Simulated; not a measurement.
# Ge2Sb2Te5: Cl on a Te site

What does Cl on a Te site do to the electrons of Ge2Sb2Te5 (P-3m1 host)? The defect is relaxed in a supercell and its densities are compared with the perfect crystal's.

Program: an electronic-structure code. Level of theory: DFT PBE, scalar-relativistic, plane waves, PAW. These are calculated values, not measurements.

**1. The structure to begin with**

The structure is trigonal, space group P-3m1 (No. 164). The conventional cell has a = 4.294 Å, b = 4.294 Å, c = 17.101 Å, α = 90.00°, β = 90.00°, γ = 120.00°. Ge (site symmetry 3m) is surrounded by 6 Te at 3.00 to 3.04 Å. Sb (site symmetry 3m) has 6 Te at 3.01 to 3.20 Å in its first shell of neighbours. Around Te (site symmetry -3m) lie 6 Ge at 3.04 Å. Around Te (site symmetry 3m) lie 3 Ge at 3.00 Å and 3 Sb at 3.20 Å. Te (site symmetry 3m) is surrounded by 3 Sb at 3.01 Å.

Structure file:

```cif
data_structure
_symmetry_space_group_name_H-M 'P 1'
_symmetry_Int_Tables_number 1
_cell_length_a 8.5881
_cell_length_b 8.5881
_cell_length_c 17.1013
_cell_angle_alpha 90.000
_cell_angle_beta 90.000
_cell_angle_gamma 120.000
_cell_volume 1092.34
loop_
_atom_site_label
_atom_site_type_symbol
_atom_site_fract_x
_atom_site_fract_y
_atom_site_fract_z
_atom_site_occupancy
Ge1 Ge 0.16667 0.33333 0.89711 1
Ge2 Ge 0.16667 0.83333 0.89711 1
Ge3 Ge 0.66667 0.33333 0.89711 1
Ge4 Ge 0.66667 0.83333 0.89711 1
Ge5 Ge 0.33333 0.16667 0.10290 1
Ge6 Ge 0.33333 0.66667 0.10290 1
Ge7 Ge 0.83333 0.16667 0.10290 1
Ge8 Ge 0.83333 0.66667 0.10290 1
Sb1 Sb 0.00000 0.00000 0.67993 1
Sb2 Sb 0.00000 0.50000 0.67993 1
Sb3 Sb 0.50000 0.00000 0.67993 1
Sb4 Sb 0.50000 0.50000 0.67993 1
Sb5 Sb 0.00000 0.00000 0.32007 1
Sb6 Sb 0.00000 0.50000 0.32007 1
Sb7 Sb 0.50000 0.00000 0.32007 1
Sb8 Sb 0.50000 0.50000 0.32007 1
Te1 Te 0.00000 0.00000 0.00000 1
Te2 Te 0.00000 0.50000 0.00000 1
Te3 Te 0.50000 0.00000 0.00000 1
Te4 Te 0.50000 0.50000 0.00000 1
Te5 Te 0.33333 0.16667 0.79846 1
Te6 Te 0.33333 0.66667 0.79846 1
Te7 Te 0.83333 0.16667 0.79846 1
Te8 Te 0.83333 0.66667 0.79846 1
Te9 Te 0.16667 0.33333 0.20154 1
Te10 Te 0.16667 0.83333 0.20154 1
Te11 Te 0.66667 0.33333 0.20154 1
Te12 Te 0.66667 0.83333 0.20154 1
Te13 Te 0.16667 0.33333 0.58011 1
Te14 Te 0.16667 0.83333 0.58011 1
Te15 Te 0.66667 0.33333 0.58011 1
Te16 Te 0.66667 0.83333 0.58011 1
Te17 Te 0.33333 0.16667 0.41989 1
Te18 Te 0.33333 0.66667 0.41989 1
Te19 Te 0.83333 0.16667 0.41989 1
Te20 Te 0.83333 0.66667 0.41989 1
```

The runs take a perfect supercell of 36 atoms; the defect goes to fractional position (0.000, 0.000, 0.000).

**2. The perfect supercell**

input.yaml

```yaml
crystal:
  lattice:
    - [8.588129, 0.0, 0.0]
    - [-4.294064, 7.437538, 0.0]
    - [0.0, 0.0, 17.101346]
  atoms:
    - { symbol: Ge, position: [0.166667, 0.333333, 0.897105] }
    - { symbol: Ge, position: [0.166667, 0.833333, 0.897105] }
    - { symbol: Ge, position: [0.666667, 0.333333, 0.897105] }
    - { symbol: Ge, position: [0.666667, 0.833333, 0.897105] }
    - { symbol: Ge, position: [0.333333, 0.166667, 0.102895] }
    - { symbol: Ge, position: [0.333333, 0.666667, 0.102895] }
    - { symbol: Ge, position: [0.833333, 0.166667, 0.102895] }
    - { symbol: Ge, position: [0.833333, 0.666667, 0.102895] }
    - { symbol: Sb, position: [0.0, 0.0, 0.679932] }
    - { symbol: Sb, position: [0.0, 0.5, 0.679932] }
    - { symbol: Sb, position: [0.5, 0.0, 0.679932] }
    - { symbol: Sb, position: [0.5, 0.5, 0.679932] }
    - { symbol: Sb, position: [0.0, 0.0, 0.320068] }
    - { symbol: Sb, position: [0.0, 0.5, 0.320068] }
    - { symbol: Sb, position: [0.5, 0.0, 0.320068] }
    - { symbol: Sb, position: [0.5, 0.5, 0.320068] }
    - { symbol: Te, position: [0.0, 0.0, 0.0] }
    - { symbol: Te, position: [0.0, 0.5, 0.0] }
    - { symbol: Te, position: [0.5, 0.0, 0.0] }
    - { symbol: Te, position: [0.5, 0.5, 0.0] }
    - { symbol: Te, position: [0.333333, 0.166667, 0.798458] }
    - { symbol: Te, position: [0.333333, 0.666667, 0.798458] }
    - { symbol: Te, position: [0.833333, 0.166667, 0.798458] }
    - { symbol: Te, position: [0.833333, 0.666667, 0.798458] }
    - { symbol: Te, position: [0.166667, 0.333333, 0.201542] }
    - { symbol: Te, position: [0.166667, 0.833333, 0.201542] }
    - { symbol: Te, position: [0.666667, 0.333333, 0.201542] }
    - { symbol: Te, position: [0.666667, 0.833333, 0.201542] }
    - { symbol: Te, position: [0.166667, 0.333333, 0.580108] }
    - { symbol: Te, position: [0.166667, 0.833333, 0.580108] }
    - { symbol: Te, position: [0.666667, 0.333333, 0.580108] }
    - { symbol: Te, position: [0.666667, 0.833333, 0.580108] }
    - { symbol: Te, position: [0.333333, 0.166667, 0.419892] }
    - { symbol: Te, position: [0.333333, 0.666667, 0.419892] }
    - { symbol: Te, position: [0.833333, 0.166667, 0.419892] }
    - { symbol: Te, position: [0.833333, 0.666667, 0.419892] }
basis:
  ecutwfc: 420
  fft_grid_basis: typed
kpoints:
  mp_grid: { grid: [3, 3, 1] }
hamiltonian:
  xc: pbe
  pseudopotentials: { kind: paw }
scf:
  occupations: { method: gaussian, width: 0.05 }
output:
  forces: true
  stress: false
  eigenvalues: true
  bader: false
  write_density: true
  volumetric_format: npy
```

Launch:

```bash
dft run input.yaml --threads 8 --pin off --max-ram 16384MiB --backend cpu --events-out ev --progress --plain --runs-dir out
```

Standard output (excerpt; [...] marks lines left out):

```text
Warning: the atoms were moved onto the symmetric positions of the space group found under crystal.symmetry.tolerance 1.0e-5 (fractional; no operation is sought that the atoms, as they stand in a round, miss by more than twice it, and no atom is moved by as much as it), and the run uses [...]
Warning: RAYON_NUM_THREADS=8 ignored (pool sized by the plan → 8); use --threads N
[...]
Pseudopotentials: kind: paw
Pseudopotential: Ge, paw, valence charge 14, recommended cutoff 420 eV (normal), Ge.paw
Pseudopotential: Sb, paw, valence charge 15, recommended cutoff 420 eV (normal), Sb.paw
Pseudopotential: Te, paw, valence charge 16, recommended cutoff 420 eV (normal), Te.paw
Functional definition: PBE
[...]
Crystal: 36 atoms, lattice volume = 1092.341 Å³
[...]
SCF iter   8: F=-225838.792209 eV  HF=-225838.792209 eV  |F-HF|=1.76e-8  |Δ(HF+E_count)|=   8.20e-7  Δρ=2.54e-6  dr2=9.95e-8  ethr=1.81e-11  ⟨swp⟩=10.7  Hψ=5450  notcnv=0
[...]
SCF converged after 8 iterations
Free energy (F): -225838.792209 eV
[...]
E sigma→0 (E₀):  -225838.792207 eV
Entropy (-TS):   -0.000004 eV (-0.000 meV/atom)
Fermi energy:    9.327442 eV
[...]
--- Forces (eV/Å), atoms counted from 1 ---
  atom   1  Ge     0.00000000     0.00000000     0.05715001
  atom   2  Ge     0.00000000     0.00000000     0.05715001
  atom   3  Ge     0.00000000     0.00000000     0.05715001
  atom   4  Ge     0.00000000     0.00000000     0.05715001
  atom   5  Ge    -0.00000000    -0.00000000    -0.05715001
  atom   6  Ge    -0.00000000    -0.00000000    -0.05715001
  atom   7  Ge    -0.00000000    -0.00000000    -0.05715001
  atom   8  Ge    -0.00000000    -0.00000000    -0.05715001
[...]
--- Band table (eV) ---
[...]
```

Run time: 21 s. Hardware: 8 threads of Arm Neoverse N1, shared host; peak memory 4.7 GiB.

**3. Relaxing the defect cell**

Atoms within 3.2 Å of the site are nudged at random by about 0.03 Å, and the nearest get small starting moments, so that symmetry and spin can break.

input.yaml: that of step 2 with these lines changed.

```diff
@@ -6,10 +6,10 @@
   atoms:
-    - { symbol: Ge, position: [0.166667, 0.333333, 0.897105] }
-    - { symbol: Ge, position: [0.166667, 0.833333, 0.897105] }
+    - { symbol: Ge, position: [0.171608743, 0.3363726977, 0.8992550692], spin: 0.5 }
+    - { symbol: Ge, position: [0.1630063501, 0.8334618353, 0.8970959199], spin: 0.5 }
     - { symbol: Ge, position: [0.666667, 0.333333, 0.897105] }
-    - { symbol: Ge, position: [0.666667, 0.833333, 0.897105] }
-    - { symbol: Ge, position: [0.333333, 0.166667, 0.102895] }
+    - { symbol: Ge, position: [0.6610943482, 0.8305884606, 0.8965238994], spin: 0.5 }
+    - { symbol: Ge, position: [0.3345986823, 0.1661988736, 0.1006948799], spin: 0.5 }
     - { symbol: Ge, position: [0.333333, 0.666667, 0.102895] }
-    - { symbol: Ge, position: [0.833333, 0.166667, 0.102895] }
-    - { symbol: Ge, position: [0.833333, 0.666667, 0.102895] }
+    - { symbol: Ge, position: [0.8350729888, 0.1709314404, 0.1035101566], spin: 0.5 }
+    - { symbol: Ge, position: [0.8342838758, 0.6684906907, 0.1055663167], spin: 0.5 }
     - { symbol: Sb, position: [0.0, 0.0, 0.679932] }
@@ -22,3 +22,3 @@
     - { symbol: Sb, position: [0.5, 0.5, 0.320068] }
-    - { symbol: Te, position: [0.0, 0.0, 0.0] }
+    - { symbol: Cl, position: [0.0056871173, 0.0031366009, 0.0009975219], spin: 0.5 }
     - { symbol: Te, position: [0.0, 0.5, 0.0] }
@@ -42,2 +42,4 @@
     - { symbol: Te, position: [0.833333, 0.666667, 0.419892] }
+magnetization:
+  spin_polarized: true
 basis:
@@ -55,5 +57,10 @@
   stress: false
-  eigenvalues: true
+  eigenvalues: false
   bader: false
-  write_density: true
+  write_density: false
   volumetric_format: npy
+  populations: true
+relax:
+  adjacent_minimum: "off"
+  max_steps: 30
+  f_tol: 0.05
```

Launch:

```bash
dft run input.yaml --threads 8 --pin off --max-ram 16384MiB --backend cpu --events-out ev --progress --plain --runs-dir out
```

Standard output (excerpt; [...] marks lines left out):

```text
settings of this run that can trade accuracy for cost: output.eigenvalues: false. Do not mix this run's numbers with those of runs without the same settings; the input reference describes each key
Warning: RAYON_NUM_THREADS=8 ignored (pool sized by the plan → 8); use --threads N
[...]
[... 3 set-up lines as earlier in the session ...]
Pseudopotential: Cl, paw, valence charge 7, recommended cutoff 420 eV (normal), Cl.paw
[...]
WARN: the starting moments were not kept: the SCF closed with an absolute magnetisation of 2.7e-3 μB, where they sum to 3.5 μB in size (7 sites). That is at most 0.1 of that sum. Measured as dr2_m measures the in/out step, that magnetisation stands 4.0e-8 eV from none, at or under the [...]
    23     Te     16.0135     0.0000
    24     Te     16.0165    -0.0000
    25     Te     16.0128    -0.0000
    26     Te     15.9660     0.0000
    27     Te     16.0141    -0.0000
    28     Te     16.0886     0.0000
    29     Te     16.0920    -0.0000
    30     Te     16.0367     0.0000
    31     Te     16.0913     0.0000
    32     Te     16.0884     0.0000
    33     Te     16.0365     0.0000
    34     Te     16.0880     0.0000
    35     Te     16.0912     0.0000
  spilling = 0.002379 (of n_electrons = 543.000000)
settings of this run that can trade accuracy for cost: output.eigenvalues: false. Do not mix this run's numbers with those of runs without the same settings; the input reference describes each key
```

Wall time 6.9 min (8 threads of Arm Neoverse N1, shared host); peak memory 11 GiB.

```csv
step,energy from step 1 (eV),largest force component (eV/Å)
1,0.000,0.619
2,-0.154,0.191
3,-0.183,0.031
```

[end of part 1 of 4]
